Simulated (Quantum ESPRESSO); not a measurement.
Wanted: an ASE script for a Quantum ESPRESSO 7.5 run.

```
Task                : single point
Functional          : PBEsol
Potentials or basis : GBRV 1.5 PBEsol
Cutoff              : 612 eV
Density cutoff      : 4898 eV
k mesh              : 8 × 8 × 4
Occupations         : fermi-dirac, width 0.05 eV
Spin                : no spin polarisation
Mixing beta         : 0.5
Most SCF iterations : 120
SCF threshold       : 6e-10 Ry
```

The structure of HfTeS lies in HfTeS.xyz:

```xyz
3
Lattice="3.8153823525 0.0000000000 0.0000000000 -1.9076911762 3.3042180424 0.0000000000 0.0000000000 0.0000000000 6.6061161862" Properties=species:S:1:pos:R:3 pbc="T T T"
Hf    -0.0000000002      2.2028120284      0.1972687367
Te     0.0000000000      0.0000000000      4.9375777778
S      1.9076911765      1.1014060140      1.4712762779
```

The cell comes from a database or a generator and needn't be the stable form of this composition.

One way to write it, as run:

run.py

```python
import numpy as np
from ase.calculators.espresso import Espresso, EspressoProfile
from ase.io import read

atoms = read('HfTeS.xyz')

input_data = {
    'control': {'calculation': 'scf', 'prefix': 'pwscf', 'outdir': './tmp', 'tprnfor': True, 'tstress': True, 'disk_io': 'nowf'},
    'system': {'ecutwfc': 45.0, 'ecutrho': 360.0, 'nbnd': 19, 'occupations': 'smearing', 'smearing': 'fd', 'degauss': 0.00367493},
    'electrons': {'conv_thr': 6e-10, 'electron_maxstep': 120, 'mixing_beta': 0.5},
}
pseudopotentials = {'Te': 'te_pbesol_v1.uspp.F.UPF', 'S': 's_pbesol_v1.4.uspp.F.UPF', 'Hf': 'hf_pbesol_v1.uspp.F.UPF'}
profile = EspressoProfile(command='mpirun -n 2 pw.x -nk 2', pseudo_dir='pseudo')
dft = Espresso(profile=profile, input_data=input_data, pseudopotentials=pseudopotentials, kpts=(8, 8, 4), koffset=(0, 0, 0))
atoms.calc = dft

print(f'energy {atoms.get_potential_energy():.8f} eV')
print('forces (eV/A)')
print(np.round(atoms.get_forces(), 6))
print('stress (eV/A^3, Voigt)')
print(np.round(atoms.get_stress(), 8))
print(f'Fermi level {dft.get_fermi_level():.4f} eV')
```

Potentials or basis: GBRV 1.5 PBEsol.

The run is started by

```console
$ OMP_NUM_THREADS=1 python run.py
```

It gave:

| Quantity | Value |
| --- | --- |
| Pressure | -2.0 GPa |
| Largest force | 0.113 eV/Å |
| Band gap on the k mesh | none (metal or under the smearing width) |

Caveat: this functional lacks dispersion, which binds the layers, so the pressure and a relaxed spacing across them are unreliable.

Run time: 36 s on 2 MPI ranks on Arm Neoverse V1 (shared host), peak memory 0.6 GiB a rank.
